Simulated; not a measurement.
# NaAsF6: ab initio molecular dynamics

This session takes NaAsF6 and sets out to run short molecular dynamics at set temperatures.

Program: an electronic-structure code. Level of theory: DFT PBEsol, scalar-relativistic, plane waves, PAW. These are calculated values, not measurements.

## Step 1: The starting structure

Symmetry: R-3, No. 148, trigonal system. The conventional cell has a = 5.097 Å, b = 5.097 Å, c = 14.122 Å, α = 90.00°, β = 90.00°, γ = 120.00°. Na (site symmetry -3) has 6 F at 2.28 Å as nearest neighbours. Around As (site symmetry -3) lie 6 F at 1.74 Å. F (site symmetry 1) has 1 As at 1.74 Å and 1 Na at 2.28 Å as nearest neighbours.

Coordinates:

```
CELL_PARAMETERS angstrom
2.54832 1.47127 4.70729
-2.54832 1.47127 4.70729
0.00000 -2.94254 4.70729
ATOMIC_POSITIONS crystal
Na 0.50000 0.50000 0.50000
As 0.00000 0.00000 0.00000
F 0.34813 0.07607 0.79001
F 0.79001 0.34813 0.07607
F 0.07607 0.79001 0.34813
F 0.65187 0.92393 0.20999
F 0.20999 0.65187 0.92393
F 0.92393 0.20999 0.65187
```

Source of the structure: the Materials Project (structure only).

## Step 2: A first look at the start

Input file input.yaml:

```yaml
crystal:
  lattice:
    - [2.5483170259, 1.4712715209, 4.7072945667]
    - [-2.5483170259, 1.4712715209, 4.7072945667]
    - [0.0, -2.9425430418, 4.7072945667]
  atoms:
    - { symbol: Na, position: [0.5, 0.5, 0.5] }
    - { symbol: As, position: [0.0, 0.0, 0.0] }
    - { symbol: F, position: [0.34813051, 0.07607174, 0.79001228] }
    - { symbol: F, position: [0.79001228, 0.34813051, 0.07607174] }
    - { symbol: F, position: [0.07607174, 0.79001228, 0.34813051] }
    - { symbol: F, position: [0.65186949, 0.92392826, 0.20998772] }
    - { symbol: F, position: [0.20998772, 0.65186949, 0.92392826] }
    - { symbol: F, position: [0.92392826, 0.20998772, 0.65186949] }
basis:
  ecutwfc: 420
kpoints:
  mp_grid: { grid: [6, 6, 6] }
hamiltonian:
  xc: pbesol
scf:
  occupations: { method: gaussian, width: 0.1 }
output:
  forces: true
  stress: true
  eigenvalues: true
```

Run with:

```console
dft run input.yaml --threads 4 --pin off --max-ram 5120MiB --backend cpu --events-out ev --progress --plain --runs-dir out
```

Output (excerpt; [...] marks lines left out):

```text
[...]
SCF converged after 7 iterations
Free energy (F): -11093.972450 eV
[...]
E sigma→0 (E₀):  -11093.972450 eV
Fermi energy:    2.724364 eV
[...]
--- Forces (eV/Å), atoms counted from 1 ---
  atom   1  Na    -0.00000000     0.00000000     0.00000000
  atom   2  As     0.00000000     0.00000000    -0.00000000
  atom   3  F      0.07108994     0.06622295     0.06626339
  atom   4  F     -0.09289573     0.02845422     0.06626339
  atom   5  F      0.02180579    -0.09467717     0.06626339
  atom   6  F     -0.07108994    -0.06622295    -0.06626339
  atom   7  F      0.09289573    -0.02845422    -0.06626339
  atom   8  F     -0.02180579     0.09467717    -0.06626339
[...]
--- Stress (GPa, compression-positive) ---
        2.089992       0.000000       0.000000
       -0.000000       2.089992       0.000000
        0.000000       0.000000       2.074730
  P = ⅓ Tr σ = 2.0849 GPa (20.849 kbar)
--- Band table (eV; the first three rows and the last of 40) ---
[...]
```

Run time: 2.9 s. Hardware: 4 threads of an x86-64 CPU, shared host; peak memory 0.55 GiB.

The cell is taken as given, not relaxed at this level.

## Step 3: Reference: the perfect supercell

Input file input.yaml:

```yaml
crystal:
  lattice:
    - [5.0966340518, 0.0, 0.0]
    - [0.0, 2.9425430418, -4.7072945667]
    - [0.0, 5.8850860836, 4.7072945667]
  atoms:
    - { symbol: Na, position: [0.0, 0.0, 0.5] }
    - { symbol: Na, position: [0.5, 0.5, 0.0] }
    - { symbol: As, position: [0.0, 0.0, 0.0] }
    - { symbol: As, position: [0.5, 0.5, 0.5] }
    - { symbol: F, position: [0.136029385, 0.997886595, 0.212101125] }
    - { symbol: F, position: [0.636029385, 0.497886595, 0.712101125] }
    - { symbol: F, position: [0.220940885, 0.354856865, 0.569071395] }
    - { symbol: F, position: [0.720940885, 0.854856865, 0.069071395] }
    - { symbol: F, position: [0.64302973, 0.21882748, 0.43304201] }
    - { symbol: F, position: [0.14302973, 0.71882748, 0.93304201] }
    - { symbol: F, position: [0.863970615, 0.002113405, 0.787898875] }
    - { symbol: F, position: [0.363970615, 0.502113405, 0.287898875] }
    - { symbol: F, position: [0.779059115, 0.645143135, 0.430928605] }
    - { symbol: F, position: [0.279059115, 0.145143135, 0.930928605] }
    - { symbol: F, position: [0.35697027, 0.78117252, 0.56695799] }
    - { symbol: F, position: [0.85697027, 0.28117252, 0.06695799] }
  symmetry: { detect: false }
basis:
  ecutwfc: 420
kpoints:
  mp_grid: { grid: [2, 2, 2], shift: [0.5, 0.5, 0.5] }
hamiltonian:
  xc: pbesol
scf:
  occupations: { method: gaussian, width: 0.1 }
output:
  forces: true
  stress: true
  eigenvalues: true
```

Run with:

```console
dft run input.yaml --threads 4 --pin off --max-ram 5120MiB --backend cpu --events-out ev --progress --plain --runs-dir out
```

Output (excerpt; [...] marks lines left out):

```text
Warning: RAYON_NUM_THREADS=4 ignored (pool sized by the plan → 4); use --threads N
[...]
Pseudopotentials: kind: paw
Pseudopotential: Na, paw, valence charge 9, recommended cutoff 420 eV (normal), Na.paw
Pseudopotential: As, paw, valence charge 15, recommended cutoff 420 eV (normal), As.paw
Pseudopotential: F, paw, valence charge 7, recommended cutoff 420 eV (normal), F.paw
Functional definition: PBEsol
[...]
Crystal: 16 atoms, lattice volume = 211.787 Å³
Basis set: ecut = 420 eV, 4167 PW (Γ), exchange–correlation on 72×80×108 points (8 copies of the dense FFT grid, shifted against one another)
Bands: 82, of which v1, the nominal top of the filled ones, is band 66 counted from 1 (65 counted from 0)
Symmetry: 1 space group operations
k-points: 4 of 8 (time reversal used)
[...]
SCF iter   1: F=—  HF=-22188.008531 eV  |F-HF|=—  |Δ(HF+E_count)|=         —  Δρ=1.22e-2  dr2=1.92e-1  ethr=1.77e-3  ⟨swp⟩=5.0  Hψ=1422  notcnv=0  defer=12
[...]
SCF iter   7: F=-22187.948973 eV  HF=-22187.948973 eV  |F-HF|=1.40e-8  |Δ(HF+E_count)|=   4.18e-7  Δρ=5.22e-6  dr2=4.43e-8  ethr=7.58e-11  ⟨swp⟩=9.2  Hψ=1240  notcnv=0
[...]
SCF converged after 7 iterations
Free energy (F): -22187.948973 eV
[...]
E sigma→0 (E₀):  -22187.948973 eV
Fermi energy:    3.005112 eV
[...]
--- Forces (eV/Å), atoms counted from 1 ---
  atom   1  Na     0.00000224     0.00000131     0.00000053
  atom   2  Na     0.00000225     0.00000192    -0.00000039
  atom   3  As     0.00000635    -0.00000153    -0.00000079
  atom   4  As     0.00000534    -0.00000304     0.00000090
  atom   5  F      0.07188068     0.06579732     0.06671528
  atom   6  F      0.07188185     0.06580021     0.06671697
  atom   7  F     -0.09344983     0.02843265     0.06678110
  atom   8  F     -0.09344783     0.02843143     0.06678074
[...]
--- Stress (GPa, compression-positive) ---
        2.080129       0.000772       0.000253
        0.000772       2.090253       0.006236
        0.000253       0.006236       2.073632
  P = ⅓ Tr σ = 2.0813 GPa (20.813 kbar)
--- Band table (eV) ---
[...]
```

Run time: 2.3 s. Hardware: 4 threads of an x86-64 CPU, shared host; peak memory 0.64 GiB.

## Step 4: A trajectory at 800 K

43 steps of 2 fs with a Nosé–Hoover thermostat, velocities drawn for 800 K, at 1.02 times the reference volume.

Changes to input.yaml since step 3:

```diff
@@ -2,5 +2,5 @@
   lattice:
-    - [5.0966340518, 0.0, 0.0]
-    - [0.0, 2.9425430418, -4.7072945667]
-    - [0.0, 5.8850860836, 4.7072945667]
+    - [5.1303875789, 0.0, 0.0]
+    - [0.0, 2.9620306497, -4.7384696114]
+    - [0.0, 5.9240612994, 4.7384696114]
   atoms:
@@ -22,3 +22,2 @@
     - { symbol: F, position: [0.85697027, 0.28117252, 0.06695799] }
-  symmetry: { detect: false }
 basis:
@@ -30,3 +29,5 @@
 scf:
-  occupations: { method: gaussian, width: 0.1 }
+  occupations: { method: fermi_dirac, width: 0.0689 }
+  lower_state_search: "off"
+  convergence: { dr2_threshold: 1.0e-07 }
 output:
@@ -34,2 +35,8 @@
   stress: true
-  eigenvalues: true
+md:
+  timestep: 2.0
+  n_steps: 43
+  ensemble: nvt_nose_hoover
+  temperature: 800.0
+  initial_velocities: maxwell_boltzmann
+  seed: 60122
```

Run with:

```console
dft run input.yaml --threads 4 --pin off --max-ram 5120MiB --backend cpu --events-out ev --progress --plain --runs-dir out
```

Output (excerpt; [...] marks lines left out):

```text
Warning: md: disabling space-group detection — thermal motion breaks the input geometry's symmetry, so no spatial operation reduces the k-mesh or symmetrises the density; time reversal is kept, so that k and −k are solved as one point where they differ and the mesh holds both, and exact [...]
Warning: output.stress: scf.convergence.dr2_threshold = 1e-7 eV (the SCF's general default) is looser than the 1.6e-9 eV advised for a printed stress (1e-10 eV for each atom of the cell: 16). What an SCF threshold leaves in a stress goes as its square root, and in the free energy as the [...]
Warning: RAYON_NUM_THREADS=4 ignored (pool sized by the plan → 4); use --threads N
[...]
[... 5 set-up lines as earlier in the session ...]
[...]
Crystal: 16 atoms, lattice volume = 216.023 Å³
Basis set: ecut = 420 eV, 4253 PW (Γ), exchange–correlation on 72×80×108 points (8 copies of the dense FFT grid, shifted against one another)
Bands: 82, of which v1, the nominal top of the filled ones, is band 66 counted from 1 (65 counted from 0)
[... 1 set-up line as earlier in the session ...]
k-points: 4 of 8 (time reversal used)
[...]
SCF iter   1: F=—  HF=-22188.039729 eV  |F-HF|=—  |Δ(HF+E_count)|=         —  Δρ=1.21e-2  dr2=1.94e-1  ethr=1.77e-3  ⟨swp⟩=5.0  Hψ=1383  notcnv=0  defer=11
[...]
md step     0: t =     0.00 fs  T =   800.0 K  F+E_penalty+E_count = -22187.97873128 eV  E_kin = 1.551120 eV  conserved = -22186.42761129 eV  P_inst = 0.9241 GPa  (7 SCF iters)
[...]
md step     1: t =     2.00 fs  T =   783.2 K  F+E_penalty+E_count = -22187.94561664 eV  E_kin = 1.518594 eV  conserved = -22186.42702558 eV  P_inst = 0.4337 GPa  (8 SCF iters)
[...]
SCF iter   6: F=—  HF=-22187.870868 eV  |F-HF|=—  |Δ(HF+E_count)|=   1.76e-6  Δρ=2.44e-5  dr2=1.05e-6  ethr=8.57e-9  ⟨swp⟩=2.0  Hψ=516  notcnv=0
```

## Step 5: The log goes on: dynamics (nvt_nose_hoover) at 800 K, volume x 1.02

The log, continued (excerpt; [...] marks lines left out):

```text
SCF iter   7: F=—  HF=-22187.870868 eV  |F-HF|=—  |Δ(HF+E_count)|=   5.36e-7  Δρ=1.42e-5  dr2=2.98e-7  ethr=7.92e-10  ⟨swp⟩=2.0  Hψ=584  notcnv=0
[...]
md step     2: t =     4.00 fs  T =   745.1 K  F+E_penalty+E_count = -22187.87086835 eV  E_kin = 1.444663 eV  conserved = -22186.42624018 eV  P_inst = 0.0522 GPa  (8 SCF iters)
[...]
md step    12: t =    24.00 fs  T =   369.3 K  F+E_penalty+E_count = -22187.12955010 eV  E_kin = 0.716099 eV  conserved = -22186.42330081 eV  P_inst = 1.1024 GPa  (4 SCF iters)
[...]
md step    22: t =    44.00 fs  T =   601.9 K  F+E_penalty+E_count = -22187.53259335 eV  E_kin = 1.166943 eV  conserved = -22186.42483289 eV  P_inst = 3.1935 GPa  (4 SCF iters)
[...]
md step    32: t =    64.00 fs  T =   416.9 K  F+E_penalty+E_count = -22187.08793213 eV  E_kin = 0.808344 eV  conserved = -22186.42282409 eV  P_inst = -0.4967 GPa  (4 SCF iters)
[...]
Free energy (F): -22187.255209 eV
[...]
E sigma→0 (E₀):  -22187.255209 eV
Fermi energy:    3.024977 eV
[...]
--- Forces (eV/Å), atoms counted from 1 ---
  atom   1  Na     0.18220960    -0.10058351     0.19233541
  atom   2  Na     0.11099528     0.02085229    -0.00823366
  atom   3  As    -0.07323258     1.34911233     2.29708274
  atom   4  As     0.18358839    -0.67910975     0.80688799
  atom   5  F     -0.12245068     0.34343654    -0.74791990
  atom   6  F     -0.02305394    -0.31386814     0.12841179
  atom   7  F      0.63868060     0.21471382    -0.33918145
  atom   8  F     -0.41546551     0.13695684    -0.35804217
[...]
--- Stress (GPa, compression-positive) ---
        3.302478       0.437264       0.064722
        0.437264       3.490830      -0.132264
        0.064722      -0.132264      -0.158272
  P = ⅓ Tr σ = 2.2117 GPa (22.117 kbar)
--- MD trajectory: 43 steps, t = 0.0 → 86.0 fs ---
  final state: T = 559.4 K   F+E_penalty+E_count = -22187.25520914 eV   E_kin = 1.084572 eV
  conserved energy: peak-to-peak 4.965e-3 eV (3.103e-4 eV/atom) over 86.0 fs
```

It took 68 s on 4 threads of an x86-64 CPU, shared host; peak memory 0.7 GiB.

## Step 6: Traces and frames

One row in 2; energies are changes from the first frame, and the pressure holds the kinetic part:

| time (fs) | T (K) | potential (meV/atom) | conserved (meV/atom) | pressure (GPa) |
| --- | --- | --- | --- | --- |
| 0.0 | 800 | 0.0 | 0.00 | 0.9 |
| 4.0 | 745 | 6.7 | 0.09 | 0.1 |
| 8.0 | 629 | 20.9 | 0.19 | -0.4 |
| 12.0 | 504 | 36.3 | 0.27 | -0.4 |
| 16.0 | 408 | 48.0 | 0.30 | -0.1 |
| 20.0 | 364 | 53.5 | 0.30 | 0.4 |
| 24.0 | 369 | 53.1 | 0.27 | 1.1 |
| 28.0 | 409 | 48.5 | 0.23 | 1.9 |
| 32.0 | 464 | 42.4 | 0.19 | 2.8 |
| 36.0 | 518 | 36.4 | 0.18 | 3.4 |
| 40.0 | 564 | 31.6 | 0.18 | 3.6 |
| 44.0 | 602 | 27.9 | 0.17 | 3.2 |
| 48.0 | 626 | 26.0 | 0.14 | 2.3 |
| 52.0 | 618 | 28.0 | 0.12 | 1.2 |
| 56.0 | 565 | 35.6 | 0.16 | 0.3 |
| 60.0 | 486 | 46.2 | 0.24 | -0.3 |
| 64.0 | 417 | 55.7 | 0.30 | -0.5 |
| 68.0 | 385 | 60.5 | 0.31 | -0.3 |
| 72.0 | 397 | 60.0 | 0.28 | 0.2 |
| 76.0 | 437 | 56.2 | 0.23 | 0.9 |
| 80.0 | 486 | 51.7 | 0.21 | 1.8 |
| 84.0 | 535 | 47.4 | 0.22 | 2.5 |

Positions and forces at chosen times:

```xyz
16
Lattice="5.130 0.000 0.000 0.000 2.962 -4.738 0.000 5.924 4.738" Properties=species:S:1:pos:R:3:forces:R:3 pbc="T T T" time_fs=58.0 T_K=527
Na   -0.102    2.733    2.170   -0.277    0.531    0.359
Na    2.684    1.553   -2.108   -0.202    0.065   -0.328
As    0.212   -0.052   -0.012    0.256   -2.628   -0.471
As    2.333    4.563    0.020    0.498    0.341   -1.373
F     0.835    4.175   -3.708    0.559    0.184   -1.044
F     3.201    5.800    0.885   -0.145   -0.022   -0.013
F     1.033    4.696    1.135   -0.279   -0.516    0.318
F     3.950    2.971   -3.657   -0.276    0.081   -0.785
F     3.192    3.322    0.919   -0.311   -0.048    0.153
F     0.891    7.682    1.108    0.348   -0.101    0.256
F     4.702    4.465    3.820   -0.158    1.081    0.439
F     1.496    3.279   -0.894    0.300    0.077    0.367
F     3.652    4.493   -1.171   -0.212   -0.112    0.184
F     1.729    5.660    3.745   -1.023    1.105    0.745
F     1.527    5.712   -1.048    0.463   -0.184    0.388
F     4.632    0.983   -1.242    0.459    0.144    0.805
16
Lattice="5.130 0.000 0.000 0.000 2.962 -4.738 0.000 5.924 4.738" Properties=species:S:1:pos:R:3:forces:R:3 pbc="T T T" time_fs=86.0 T_K=559
Na   -0.252    2.813    2.091    0.182   -0.101    0.192
Na    2.742    1.638   -2.094    0.111    0.021   -0.008
As    0.321   -0.165   -0.022   -0.073    1.349    2.297
As    2.242    4.622   -0.005    0.184   -0.679    0.807
F     0.992    4.126   -3.776   -0.122    0.343   -0.748
F     3.128    5.893    0.789   -0.023   -0.314    0.128
F     0.926    4.600    1.196    0.639    0.215   -0.339
F     4.046    2.915   -3.714   -0.415    0.137   -0.358
F     3.103    3.423    0.958   -0.204   -0.077    0.184
F     1.049    7.725    1.257   -0.338   -0.368   -0.675
F     4.778    4.498    3.851   -1.273   -1.398   -0.573
F     1.383    3.368   -0.843   -0.290   -0.499   -0.213
F     3.503    4.340   -1.216    0.151    0.671   -0.074
F     1.711    5.595    3.784    1.785    0.444   -0.720
F     1.445    5.817   -0.924   -0.140    0.177   -0.692
F     4.819    0.952   -1.252   -0.174    0.078    0.792
```

Pair distribution functions g(r) over the second half, up to half the cell's height:

```csv
r (Å),As-F,F-Na,F-F
1.55,0.0,0.0,0.0
1.65,1.7,0.0,0.0
1.75,24.3,0.0,0.0
1.85,2.0,0.0,0.0
1.95,0.0,0.0,0.0
2.05,0.0,0.0,0.0
2.15,0.0,2.0,0.0
2.25,0.0,3.7,0.0
2.35,0.0,3.5,1.6
2.45,0.0,5.2,4.8
```

## Step 7: The last frame on a finer mesh

Input file input.yaml:

```yaml
crystal:
  lattice:
    - [5.1303875789, 0.0, 0.0]
    - [0.0, 2.9620306497, -4.7384696114]
    - [0.0, 5.9240612994, 4.7384696114]
  atoms:
    - { symbol: Na, position: [0.950941076, 0.02236594, 0.463677124] }
    - { symbol: Na, position: [0.5345472733, 0.4789566077, 0.037042341] }
    - { symbol: As, position: [0.0625690427, 0.9844724912, 0.9799328595] }
    - { symbol: As, position: [0.4369151326, 0.5208772597, 0.5197281783] }
    - { symbol: F, position: [0.1933590112, 0.9955879587, 0.1986522495] }
    - { symbol: F, position: [0.6097018277, 0.5521145409, 0.7187052081] }
    - { symbol: F, position: [0.1805355903, 0.3493963455, 0.6017585493] }
    - { symbol: F, position: [0.7886718183, 0.8506457439, 0.0667652654] }
    - { symbol: F, position: [0.6048816045, 0.250476929, 0.4525778063] }
    - { symbol: F, position: [0.2043707031, 0.6924265983, 0.9577489238] }
    - { symbol: F, position: [0.9312702328, 0.9644042414, 0.7771354982] }
    - { symbol: F, position: [0.2695279813, 0.4975886304, 0.3197708185] }
    - { symbol: F, position: [0.6827862544, 0.6595022569, 0.4028095623] }
    - { symbol: F, position: [0.333536952, 0.0972795999, 0.8958234605] }
    - { symbol: F, position: [0.2816230629, 0.7846044978, 0.5896100195] }
    - { symbol: F, position: [0.939329551, 0.2832751212, 0.0191087438] }
basis:
  ecutwfc: 420
kpoints:
  mp_grid: { grid: [6, 4, 4] }
hamiltonian:
  xc: pbesol
scf:
  occupations: { method: fermi_dirac, width: 0.0689 }
output:
  forces: true
  stress: true
  eigenvalues: true
  populations: true
```

Run with:

```console
dft run input.yaml --threads 4 --pin off --max-ram 5120MiB --backend cpu --events-out ev --progress --plain --runs-dir out
```

Output (excerpt; [...] marks lines left out):

```text
Warning: RAYON_NUM_THREADS=4 ignored (pool sized by the plan → 4); use --threads N
[...]
[... 5 set-up lines as earlier in the session ...]
[...]
Crystal: 16 atoms, lattice volume = 216.023 Å³
Basis set: ecut = 420 eV, 4253 PW (Γ), exchange–correlation on 72×80×108 points (8 copies of the dense FFT grid, shifted against one another)
Bands: 82, of which v1, the nominal top of the filled ones, is band 66 counted from 1 (65 counted from 0)
[... 1 set-up line as earlier in the session ...]
Space group: P1 (ITA 1), of the structure as read, at distance tolerance 6.0e-5 Å
k-points: 52 of 96 (time reversal used)
[...]
  atom   4  As     0.18335378    -0.67961226     0.80690943
  atom   5  F     -0.12350154     0.34374329    -0.74856742
  atom   6  F     -0.02382691    -0.31367797     0.12793669
  atom   7  F      0.63911462     0.21512547    -0.33942015
  atom   8  F     -0.41411556     0.13734727    -0.35916638
[...]
--- Stress (GPa, compression-positive) ---
        3.302639       0.437363       0.065980
        0.437362       3.491216      -0.140447
        0.065980      -0.140447      -0.154842
  P = ⅓ Tr σ = 2.2130 GPa (22.130 kbar)
--- Band table (eV; the first three rows and the last of 52) ---
[...]
--- Löwdin populations: 16 sites ---
  site symbol       q [e]
     0     Na      8.2023
     1     Na      8.2002
     2     As     12.7460
     3     As     12.7604
     4      F      7.4700
     5      F      7.4359
     6      F      7.4618
     7      F      7.4576
     8      F      7.4734
     9      F      7.4769
    10      F      7.4278
    11      F      7.4515
    12      F      7.4698
    13      F      7.4323
    14      F      7.4314
    15      F      7.4661
  spilling = 0.004824 (of n_electrons = 132.000000)
```

It took 19 s on 4 threads of an x86-64 CPU, shared host; peak memory 1.1 GiB.

Per atom:

```
atom  Löwdin electrons
 Na1              8.20
 Na2              8.20
 As3             12.75
 As4             12.76
  F5              7.47
  F6              7.44
  F7              7.46
  F8              7.46
  F9              7.47
 F10              7.48
 F11              7.43
 F12              7.45
 F13              7.47
 F14              7.43
 F15              7.43
 F16              7.47
```

The Löwdin counts miss 0.64 of the 132 electrons, which the atomic orbitals do not span, so they are no charges.

Against the trajectory's mesh the free energy moves by +0.3 meV/atom and the forces by up to 0.002 eV/Å.

## Step 8: What came out

| quantity | value |
| --- | --- |
| mean temperature, second half (800 K run) | 504 K, spread 85 K |
| mean pressure, second half (800 K run) | 1.0 GPa |
| mean potential energy above the perfect cell (800 K run) | 44 meV/atom |
| mean square move, first to last frame (800 K run) | As 0.13, F 0.18, Na 0.15 Å² |
| largest change of the conserved energy (800 K run) | 0.31 meV/atom |

Over the second half of the 800 K run the temperature averages 504 K, with a standard deviation of 85 K. The conserved energy moves by 0.31 meV/atom, 0.3 % of the kinetic energy at the starting temperature, which is small. Among the stored frames no atom gets farther than 0.6 Å from its first place (drift of the whole removed), against a shortest distance of 1.76 Å, so within this short run the atoms stay near their sites. The coarse mesh of the trajectory leaves force errors of up to 0.00 eV/Å. Runs this short are not equilibrated, so the means are rough.
